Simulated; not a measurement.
Program: an electronic-structure code.

Input:

```yaml
accuracy: low
crystal:
  lattice:
    - [-3.036623, -5.259586, 0.0]
    - [4.554935, -2.629793, 0.0]
    - [0.0, 0.0, 5.927408]
  atoms:
    - { symbol: W, position: [0.75204213, 0.44862923, 0.04439511] }
    - { symbol: C, position: [0.53202026, 0.70288404, 0.27279126] }
    - { symbol: W, position: [0.77337832, 0.49973243, 0.55170208] }
    - { symbol: C, position: [0.53786192, 0.65073961, 0.82146849] }
    - { symbol: W, position: [0.4942036, 0.00358872, 0.03174432] }
    - { symbol: C, position: [0.21311226, 0.17824762, 0.2862967] }
    - { symbol: W, position: [0.5150727, -0.03152951, 0.53477734] }
    - { symbol: C, position: [0.30982388, 0.17949461, 0.79892375] }
    - { symbol: W, position: [0.23629574, 0.46940951, 0.03074623] }
    - { symbol: C, position: [0.04351287, 0.68594523, 0.28290869] }
    - { symbol: W, position: [0.26338933, 0.51164086, 0.55106109] }
    - { symbol: C, position: [0.01708764, 0.64571809, 0.80945595] }
    - { symbol: W, position: [-0.00738043, -0.01042512, 0.04962562] }
    - { symbol: C, position: [0.74504909, 0.16497618, 0.35145491] }
    - { symbol: W, position: [0.02699439, -0.00578962, 0.52484264] }
    - { symbol: C, position: [0.81471474, 0.16001877, 0.80235941] }
basis:
  ecutwfc: 420.0
kpoints:
  mp_grid: { grid: [2, 2, 2] }
hamiltonian:
  xc: pbe
  pseudopotentials: { kind: paw, paw: { folder: soft_1 } }
scf:
  occupations: { method: fermi_dirac, width: 0.24 }
  lower_state_search: "off"
  max_iter: 98
md:
  timestep: 1
  n_steps: 25
  ensemble: nvt_langevin
  temperature: 1960.0
  initial_velocities: maxwell_boltzmann
  seed: 533332
  friction: 0.05
  pressure: 1.0
  fix_cell: []
```

Launched with:

```bash
$ dft run input.yaml --threads 1 --pin off --max-ram 3072MiB --backend cpu --events-out ev --progress --plain --runs-dir out
```

Task: What does the program answer?

Result: The input was rejected before any iteration.

```
Error: 2 input errors — fix all and re-run
  1. invalid value for `md.pressure`: only applies to ensemble: npt_langevin — drop it or switch ensemble
  2. invalid value for `md.fix_cell`: only applies to ensemble: npt_langevin — drop it or switch ensemble
```

The PBE dynamics run behind this (16 atoms in its input) lasted 0.03 s of wall time on one thread of Arm Neoverse V1. The host was shared, so the time is rough. The program was a development build.
